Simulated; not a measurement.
**EuNi2As2 (I4/mmm): the volume at zero pressure**

Where does the pressure of EuNi2As2 (I4/mmm) vanish?

Computed with an electronic-structure code (DFT PBE, scalar-relativistic, plane waves, PAW, unless a step's input says otherwise).

### Step 1. The structure to begin with

It takes space group I4/mmm (No. 139, tetragonal). The conventional cell has a = 4.087 Å, b = 4.087 Å, c = 10.127 Å, α = 90.00°, β = 90.00°, γ = 90.00°. Eu (site symmetry 4/mmm) has 8 As at 3.20 Å and 8 Ni at 3.25 Å as nearest neighbours. Ni (site symmetry -4m2) is surrounded by 4 As at 2.35 Å. Around As (site symmetry 4mm) lie 4 Ni at 2.35 Å and 1 As at 2.74 Å and 4 Eu at 3.20 Å.

Structure file:

```cif
data_structure
_symmetry_space_group_name_H-M 'P 1'
_symmetry_Int_Tables_number 1
_cell_length_a 5.8302
_cell_length_b 5.8302
_cell_length_c 5.8302
_cell_angle_alpha 138.959
_cell_angle_beta 138.959
_cell_angle_gamma 59.437
_cell_volume 84.59
loop_
_atom_site_label
_atom_site_type_symbol
_atom_site_fract_x
_atom_site_fract_y
_atom_site_fract_z
_atom_site_occupancy
Eu1 Eu 0.00000 0.00000 0.00000 1
Ni1 Ni 0.75000 0.25000 0.50000 1
Ni2 Ni 0.25000 0.75000 0.50000 1
As1 As 0.63540 0.63540 0.00000 1
As2 As 0.36460 0.36460 0.00000 1
```

The moments start at Eu 7.00; Ni 0.80 μB.

### Step 2. First run, at the start cell

The input, input.yaml:

```yaml
crystal:
  lattice:
    - [-2.0437191904, 2.0437191904, 5.0633895075]
    - [2.0437191904, -2.0437191904, 5.0633895075]
    - [2.0437191904, 2.0437191904, -5.0633895075]
  atoms:
    - { symbol: Eu, position: [0.0, 0.0, 0.0], spin: 7.0 }
    - { symbol: Ni, position: [0.75, 0.25, 0.5], spin: 0.8 }
    - { symbol: Ni, position: [0.25, 0.75, 0.5], spin: 0.8 }
    - { symbol: As, position: [0.63540339, 0.63540339, 0.0] }
    - { symbol: As, position: [0.36459661, 0.36459661, 0.0] }
basis:
  ecutwfc: 420
  ecutrho_ratio: 4
kpoints:
  mp_grid: { grid: [14, 14, 14] }
hamiltonian:
  xc: pbe
scf:
  occupations: { method: gaussian, width: 0.05 }
output:
  forces: true
  stress: true
  eigenvalues: true
  populations: true
magnetization:
  spin_polarized: true
relax:
  f_tol: 0.01
  max_steps: 60
  cell: { stress_tol: 0.04 }
```

Run with:

```sh
$ dft run input.yaml --threads 4 --pin off --max-ram 10240MiB --backend cpu --events-out ev --progress --plain --runs-dir out
```

Standard output:

```text
Warning: RAYON_NUM_THREADS=4 ignored (pool sized by the plan → 4); use --threads N
basis.fft_grid_basis auto: the FFT boxes are laid along the combinations [[1, 0, 1], [0, 1, 1], [0, 0, 1]] of the cell's own vectors, 4.087, 4.087 and 5.830 Å long. The dense box has 30×30×40 points. Along the cell's own vectors, as sized, it would have 40×40×40, 1.78 times as many. Of the 16 symmetry operations that the crystal satisfies within crystal.symmetry.tolerance (time reversal apart; of a slab, those that keep its plane) the dense box along the cell's own vectors carries 16, and the one as laid loses 12 of those. basis.fft_grid_basis: typed keeps the cell's own vectors: state it where this run's energies or levels are differenced outside the engine with another run's, or held beside a run that keeps those vectors.
Eu: projections on atomic orbitals take those of the free atom [Kr 4d10] 4f7 5s2 5p6 5d0 6s2, of charge +0.00 (hamiltonian.pseudopotentials.projection_atoms); the dataset's partial waves leave at most 1.0e-3 of an orbital's norm unspanned inside its sphere
Engine: dft, x86_64-unknown-linux-gnu
Pseudopotentials: kind: paw
Pseudopotential: Eu, paw, valence charge 17, recommended cutoff 420 eV (normal), Eu.paw
Pseudopotential: Ni, paw, valence charge 18, recommended cutoff 420 eV (normal), Ni.paw
Pseudopotential: As, paw, valence charge 15, recommended cutoff 420 eV (normal), As.paw
Functional definition: PBE
  parameter kappa = 0.804
  parameter beta = 0.06672455060314922
  exchange = pbe_x(kappa = kappa, mu = beta*pi^2/3)
  correlation = pbe_c(beta = beta)
Crystal: 5 atoms, lattice volume = 84.595 Å³
Basis set: ecut = 420 eV, 1677 PW (Γ), FFT grids on a1+a3, a2+a3, a3, exchange–correlation on 60×60×80 points (8 copies of the dense FFT grid, shifted against one another)
Bands: 55, of which v1, the nominal top of the filled ones, is band 42 counted from 1 (41 counted from 0)
Symmetry: 16 space group operations
Space group: I4/mmm (ITA 139), of the structure as read, at distance tolerance 4.4e-5 Å
Magnetic group: BNS 139.531 (UNI 1191), of the structure as read, at distance tolerance 4.4e-5 Å
k-points: 244 of 2744
Non-local potential: Eu, projectors of the file, l = 0: 3, l = 1: 2, l = 2: 2, l = 3: 3
Non-local potential: Ni, projectors of the file, l = 0: 3, l = 1: 2, l = 2: 3, l = 3: 1
Non-local potential: As, projectors of the file, l = 0: 2, l = 1: 2, l = 2: 3, l = 3: 1
PAW form: soft (Blöchl's): semilocal exchange-correlation on the pseudo side does not see the compensation charge
PAW one-centre angular grid: Eu, 590 points (default); XC on 64 Gauss nodes
PAW one-centre angular grid: Ni, 590 points (default); XC on 64 Gauss nodes
PAW one-centre angular grid: As, 590 points (default); XC on 64 Gauss nodes
Initial density: superposition of atomic densities (chi_scale 0.1, normalization cell)
Starting moments: Σ|m| = 8.6 μB on 3 of 5 sites
Initial wavefunctions: pseudopotential atomic-orbital guess
Functional: x = pbe(κ = 0.804, μ = 0.2195149727645171), c = pbe(β = 0.06672455060314922)
iter 1 solved again at ethr=5.55e-4 eV; its pass at ethr=3.10e-3 eV (dr2=4.60e-1 eV) is discarded
SCF iter   1: F=—  HF=-30157.089130 eV  |F-HF|=—  |Δ(HF+E_count)|=         —  Δρ=2.80e-2 (↑2.80e-2 ↓2.29e-2)  dr2=4.66e-1  dr2_m=3.99e-1  M=7.742 μB ∫|m|=7.857 μB  β_m=0.30  ethr=5.55e-4  ⟨swp⟩=1.5  Hψ=121948  notcnv=0
Mixer restart at iter 1: flushing history
preconditioner: auto → Kerker (q_TF=auto, 2.720 Å⁻¹)  [metal: Δε(μ)=0.003 eV  Ē_g=9.324 eV  σ=0.050 eV  W_gap=0.03  n_scr=32 (ndim 8)  ℏωp=27.1 eV  f_vac=0.000  D(μ)=7.42/eV (n_scr^D=102)]
spin=Collinear: Kerker preconditioning applied to the charge; magnetization (m = ρ↑ − ρ↓) channel mixes plain (no charge-response kernel on spin).
SCF iter   2: F=—  HF=-30158.385453 eV  |F-HF|=—  |Δ(HF+E_count)|=    1.30e0  Δρ=3.39e-2 (↑1.74e-2 ↓3.39e-2)  dr2=1.13e0  dr2_m=3.44e-1  M=7.506 μB ∫|m|=7.628 μB  β_m=0.65  ethr=5.55e-4  ⟨swp⟩=2.5  Hψ=37242  notcnv=0
SCF iter   3: F=—  HF=-30160.740945 eV  |F-HF|=—  |Δ(HF+E_count)|=    2.36e0  Δρ=3.32e-2 (↑1.08e-2 ↓3.32e-2)  dr2=1.23e0  dr2_m=3.01e-1  M=7.234 μB ∫|m|=7.361 μB  β_m=0.29  ethr=5.55e-4  ⟨swp⟩=3.1  Hψ=50180  notcnv=0  defer=468
SCF iter   4: F=—  HF=-30161.340326 eV  |F-HF|=—  |Δ(HF+E_count)|=   5.99e-1  Δρ=2.28e-2 (↑1.33e-2 ↓2.28e-2)  dr2=5.49e-1  dr2_m=1.96e-1  M=7.103 μB ∫|m|=7.224 μB  β_m=0.15  ethr=5.55e-4  ⟨swp⟩=2.6  Hψ=39877  notcnv=0  defer=1812
SCF iter   5: F=—  HF=-30161.787820 eV  |F-HF|=—  |Δ(HF+E_count)|=   4.47e-1  Δρ=1.94e-2 (↑1.94e-2 ↓5.29e-3)  dr2=1.74e-1  dr2_m=8.61e-2  M=6.982 μB ∫|m|=7.089 μB  β_m=0.54  ethr=5.55e-4  ⟨swp⟩=3.0  Hψ=45127  notcnv=0  defer=1828
SCF iter   6: F=—  HF=-30161.865229 eV  |F-HF|=—  |Δ(HF+E_count)|=         —  Δρ=1.26e-2 (↑1.26e-2 ↓1.09e-2)  dr2=3.15e-1  dr2_m=5.67e-3  M=6.793 μB ∫|m|=6.901 μB  β_m=0.54  ethr=2.10e-4  ⟨swp⟩=3.0  Hψ=52111  notcnv=0  defer=1754
Mixer restart at iter 6: flushing history
SCF iter   7: F=—  HF=-30161.920342 eV  |F-HF|=—  |Δ(HF+E_count)|=   5.51e-2  Δρ=7.26e-3 (↑6.70e-3 ↓7.26e-3)  dr2=7.92e-2  dr2_m=4.61e-4  M=6.790 μB ∫|m|=6.894 μB  β_m=0.45  ethr=2.10e-4  ⟨swp⟩=3.0  Hψ=58153  notcnv=0  defer=1834
SCF iter   8: F=—  HF=-30161.879306 eV  |F-HF|=—  |Δ(HF+E_count)|=   4.10e-2  Δρ=2.69e-3 (↑2.69e-3 ↓2.05e-3)  dr2=2.02e-2  dr2_m=5.45e-4  M=6.802 μB ∫|m|=6.908 μB  β_m=0.57  ethr=9.54e-5  ⟨swp⟩=2.5  Hψ=53621  notcnv=0  defer=1814
SCF iter   9: F=—  HF=-30161.882332 eV  |F-HF|=—  |Δ(HF+E_count)|=   3.03e-3  Δρ=1.69e-3 (↑1.69e-3 ↓6.31e-4)  dr2=5.61e-3  dr2_m=4.33e-4  M=6.815 μB ∫|m|=6.921 μB  β_m=0.57  ethr=2.44e-5  ⟨swp⟩=1.9  Hψ=35598  notcnv=0  defer=1814
SCF iter  10: F=—  HF=-30161.883116 eV  |F-HF|=—  |Δ(HF+E_count)|=   7.85e-4  Δρ=7.21e-4 (↑7.21e-4 ↓7.10e-4)  dr2=1.46e-3  dr2_m=2.08e-6  M=6.818 μB ∫|m|=6.924 μB  β_m=0.75  ethr=6.76e-6  ⟨swp⟩=2.0  Hψ=48398  notcnv=0  defer=1811
SCF iter  11: F=—  HF=-30161.883164 eV  |F-HF|=—  |Δ(HF+E_count)|=   4.80e-5  Δρ=2.46e-4 (↑2.46e-4 ↓2.09e-4)  dr2=2.55e-4  dr2_m=2.04e-6  M=6.820 μB ∫|m|=6.925 μB  β_m=0.87  ethr=1.76e-6  ⟨swp⟩=2.0  Hψ=39270  notcnv=0  defer=1811
SCF iter  12: F=—  HF=-30161.883119 eV  |F-HF|=—  |Δ(HF+E_count)|=   4.50e-5  Δρ=9.04e-5 (↑9.04e-5 ↓5.59e-5)  dr2=1.27e-5  dr2_m=1.15e-6  M=6.820 μB ∫|m|=6.926 μB  β_m=0.94  ethr=3.07e-7  ⟨swp⟩=2.0  Hψ=43182  notcnv=0  defer=1811
SCF iter  13: F=—  HF=-30161.880987 eV  |F-HF|=—  |Δ(HF+E_count)|=   2.13e-3  Δρ=9.30e-5 (↑9.30e-5 ↓5.08e-5)  dr2=1.30e-5  dr2_m=1.06e-6  M=6.819 μB ∫|m|=6.925 μB  β_m=0.94  ethr=1.53e-8  ⟨swp⟩=2.0  Hψ=42574  notcnv=0  defer=1811
SCF iter  14: F=—  HF=-30161.880990 eV  |F-HF|=—  |Δ(HF+E_count)|=   2.88e-6  Δρ=5.13e-5 (↑5.13e-5 ↓4.08e-5)  dr2=5.93e-6  dr2_m=2.04e-7  M=6.819 μB ∫|m|=6.925 μB  β_m=0.96  ethr=1.53e-8  ⟨swp⟩=2.0  Hψ=40305  notcnv=0  defer=1811
SCF iter  15: F=—  HF=-30161.880990 eV  |F-HF|=—  |Δ(HF+E_count)|=   1.09e-7  Δρ=9.31e-6 (↑8.49e-6 ↓9.31e-6)  dr2=3.21e-7  dr2_m=4.14e-9  M=6.819 μB ∫|m|=6.925 μB  β_m=0.98  ethr=7.15e-9  ⟨swp⟩=2.0  Hψ=42898  notcnv=0  defer=1811
SCF iter  16: F=—  HF=-30161.880990 eV  |F-HF|=—  |Δ(HF+E_count)|=   3.41e-9  Δρ=6.30e-6 (↑6.30e-6 ↓6.00e-6)  dr2=1.19e-7  dr2_m=4.70e-10  M=6.819 μB ∫|m|=6.925 μB  β_m=0.85  ethr=3.86e-10  ⟨swp⟩=2.0  Hψ=34424  notcnv=0  defer=1811
SCF iter  17: F=—  HF=-30161.880990 eV  |F-HF|=—  |Δ(HF+E_count)|=   2.27e-8  Δρ=1.39e-6 (↑8.93e-7 ↓1.39e-6)  dr2=3.08e-9  dr2_m=7.38e-11  M=6.819 μB ∫|m|=6.925 μB  β_m=0.83  ethr=1.43e-10  ⟨swp⟩=2.0  Hψ=32580  notcnv=0  defer=1811
SCF iter  18: F=-30161.880990 eV  HF=-30161.880990 eV  |F-HF|=1.56e-9  |Δ(HF+E_count)|=  3.09e-10  Δρ=1.22e-6 (↑1.22e-6 ↓2.77e-7)  dr2=1.65e-9  dr2_m=2.78e-10  M=6.819 μB ∫|m|=6.925 μB  ethr=3.71e-12  ⟨swp⟩=8.3  Hψ=100955  notcnv=0
SCF 1 converged in 18 iterations: F = -30161.880990 eV  dr2 = 1.65e-9
relax step   1: F+E_penalty+E_count = -30161.88098978 eV  Δ(F+E_penalty+E_count) = +0.000e0 eV  max|allowed force component| = 3.084e-1 eV/Å  Δτ_max = 0.0000 Å  P = +1.851 GPa  Ω = 84.595 Å³  (18 SCF iters, dr2 threshold 1.00e-7 eV, accepted)
[... 19 lines left out ...]
relax step   2: F+E_penalty+E_count = -30161.89103433 eV  Δ(F+E_penalty+E_count) = -1.004e-2 eV  max|allowed force component| = 1.448e-1 eV/Å  Δτ_max = 0.0090 Å  P = +0.597 GPa  Ω = 85.397 Å³  energy of the carried Pulay correction = -2.864e-4 eV  (11 SCF iters, dr2 threshold 5.00e-7 eV, accepted)
[... 17 lines left out ...]
relax step   3: F+E_penalty+E_count = -30161.89319878 eV  Δ(F+E_penalty+E_count) = -2.164e-3 eV  max|allowed force component| = 4.443e-3 eV/Å  Δτ_max = 0.0117 Å  P = +0.021 GPa  Ω = 85.621 Å³  energy of the carried Pulay correction = -3.658e-4 eV  (12 SCF iters, dr2 threshold 5.00e-7 eV, accepted)
[... 19 lines left out ...]
relax step   4: F+E_penalty+E_count = -30161.89355666 eV  Δ(F+E_penalty+E_count) = -3.579e-4 eV  max|allowed force component| = 4.411e-3 eV/Å  Δτ_max = 0.0000 Å  P = +0.020 GPa  Ω = 85.621 Å³  stress off target by 2.02e-2 GPa  SCF on the basis re-selected at this cell (its energy is not comparable with the rows above)  (14 SCF iters)
basis re-selected at this cell: Δ(F+E_penalty+E_count) = -3.579e-4 eV, ΔP = -0.002 GPa vs the last step (what re-selecting the basis moved, of the pressure what is left beyond the Pulay correction that the steps carried, after the strain that the cell walked since its last selection, with what the two solves' SCF thresholds leave and, on support functions, any second-order correction that the steps lacked; it is no measure of the basis error at this ecutwfc). This SCF's stress stands 2.02e-2 GPa from its target on what of the cell is left free (relax.cell.stress_tol is 4.00e-2 GPa) and its largest allowed force component is 4.41e-3 eV/Å (relax.f_tol is 1.00e-2 eV/Å): within both
SCF converged after 14 iterations
Magnetization: 6.8114 μB (44.9057 up, 38.0943 down)
Absolute magnetization: 6.9310 μB (∫|ρ↑−ρ↓|, with the PAW one-centre terms)
Spin contamination: 0.1183 ħ² per cell (⟨S²⟩ above its minimum at these occupations)
Per-site moments (μB) at R_I (Å): [(6.678582343238032, 1.321687645090783), (-0.0077554451039849115, 0.9778221007717629), (-0.00775544510398509, 0.9778221007717629), (-0.013071200079684141, 0.9778221007717629), (-0.013071200079684295, 0.9778221007717629)]
Free energy (F): -30161.893557 eV
Harris-Foulkes:  -30161.893557 eV  (|F-HF|=3.64e-12)
Internal energy: -30161.889454 eV  (E = F + TS)
E sigma→0 (E₀):  -30161.891505 eV
Entropy (-TS):   -0.004103 eV (-0.821 meV/atom)
Fermi energy:    14.922036 eV
--- Per-component energies (eV) ---
  E_band       = -966.465137
  E_kinetic    = 1135.035161
  E_local      = -13350.296983  (includes V_loc(G=0)·N_el)
  E_nonlocal   = 406.101568
  E_hartree    = 6126.276363
  E_xc         = -509.569120
  E_vxc        = -585.990647  (∫ρ·V_xc dr)
  E_paw        = -13325.125808  (= ΣΔE_a)
  E_vpaw       = -823.867658  (= ΣTr[D̂ρ^β])
  E_aug_tail   = 0.000926  (compensation charges beyond the density's cutoff)
  E_ewald      = -10644.311560
  E_smearing   = -0.004103  (= −TS)
  E_closure    = 0.000000  (closes the sum)
  Σ components = -30161.893557   (vs F -30161.893557, Δ=0.00e0)
--- Forces (eV/Å), atoms counted from 1 ---
  atom   1  Eu     0.00000000    -0.00000000     0.00000000
  atom   2  Ni     0.00000000    -0.00000000     0.00000000
  atom   3  Ni     0.00000000    -0.00000000     0.00000000
  atom   4  As     0.00000000     0.00000000    -0.00441116
  atom   5  As    -0.00000000    -0.00000000     0.00441116
  max |Σ_I F_I| component: 4.73e-17 eV/Å
--- Stress (GPa, compression-positive) ---
        0.020217       0.000000      -0.000000
        0.000000       0.020217      -0.000000
       -0.000000       0.000000       0.018456
  P = ⅓ Tr σ = 0.0196 GPa (0.196 kbar)
--- Band table (eV; the first three rows and the last of 488) ---
  k-point 0 ↑: bands = ["-88.1432", "-88.1407", "-48.5922", "-48.5886", "-48.5615", "-48.5615", "-48.5425", "-48.5425", "-26.2176", "-21.0221", "-20.9904", "-20.9904", "-20.9769", "-20.9769", "-20.9755", "-20.9165", "-20.9161", "-20.9090", "-20.9056", "-4.9830", "-4.9360", "-4.9360", "1.6764", "4.5651", "8.6062", "11.1774", "11.1774", "11.6535", "11.6535", "11.8948", "12.2025", "13.1729", "13.3168", "13.5814", "13.5814", "13.6028", "14.1415", "14.4500", "14.4500", "14.6130", "14.6498", "14.6549", "14.6623", "14.6852", "14.6852", "16.0510", "16.0510", "17.3831", "18.1515", "18.1711", "18.3407", "19.3418", "20.4088", "20.4088", "20.9231"]
[... 3 lines left out ...]
--- Relaxed structure (3 steps of the walk, 3 accepted, 1 SCFs on fresh bases) ---
  F+E_penalty+E_count = -30161.89355666 eV   max|allowed force component| = 4.411e-3 eV/Å   (the final SCF, on the basis selected at the relaxed cell)
  cell:  # Å, volume = 85.6205 Å³
    - [-2.0534297721647303, 2.0534297721647303, 5.076426784408273]
    - [2.0534297721647303, -2.0534297721647303, 5.076426784408273]
    - [2.0534297721647303, 2.0534297721647303, -5.076426784408273]
  atoms:
    - { symbol: Eu, position: [2.055607383244719e-19, 2.055607383244719e-19, 9.534085920784745e-36] }
    - { symbol: Ni, position: [0.7499999999999999, 0.24999999999999997, 0.49999999999999994] }
    - { symbol: Ni, position: [0.24999999999999997, 0.7499999999999999, 0.49999999999999994] }
    - { symbol: As, position: [0.6333519608869472, 0.6333519608869472, 3.945702272138287e-36] }
    - { symbol: As, position: [0.3666480391130528, 0.3666480391130528, -1.2378538794473672e-36] }
--- Löwdin populations: 5 sites ---
  site symbol       q [e]    m [muB]
     0     Eu     17.1862     6.8744
     1     Ni     17.4759    -0.0071
     2     Ni     17.4759    -0.0071
     3     As     15.2040    -0.0289
     4     As     15.2040    -0.0289
  spilling = 0.005470 (of n_electrons = 83.000000)
```

Wall time 1.9 min (4 threads of Intel Xeon 6975P-C (Granite Rapids), shared host); peak memory 1.7 GiB.

The steps of the relaxation:

```
step  energy from step 1 (meV/atom)  largest force component (eV/Å)  pressure (GPa)  volume (Å³/atom)
   1                            0.0                           0.308            1.85            16.919
   2                           -2.0                           0.145            0.60            17.079
   3                           -2.4                           0.004            0.02            17.124
   4                           -2.5                           0.004            0.02            17.124
```

Step 1 is the start. Step 4 repeats the geometry before it on a plane-wave basis chosen anew for the final cell, which shifts the energy by -0.1 meV/atom. The run keeps the 16 symmetry operations that it found, so it can't reach a distortion that breaks them.

In short: volume 17.124 Å³/atom, pressure 0.02 GPa, a metal on this mesh, moments in the atoms' spheres Eu 6.68 μB.

### Step 3. Outcome

| quantity | value |
| --- | --- |
| volume | 17.124 Å³/atom |
| pressure | 0.02 GPa |
| conventional cell | a = 4.107 Å, b = 4.107 Å, c = 10.153 Å, α = 90.00°, β = 90.00°, γ = 90.00° |
| gap on the mesh | none (metal) |
| moments in the spheres | Eu 6.68 μB |

The volume went from 16.92 to 17.12 Å³/atom (+1.2 %), where 0.02 GPa is left. Only the order of the starting moments is followed; others weren't tried in this session. No U acts on the 4f shell, so its levels can lie too near the Fermi level. Spin–orbit coupling is left out, though the cell holds Eu; it splits the 4f levels.
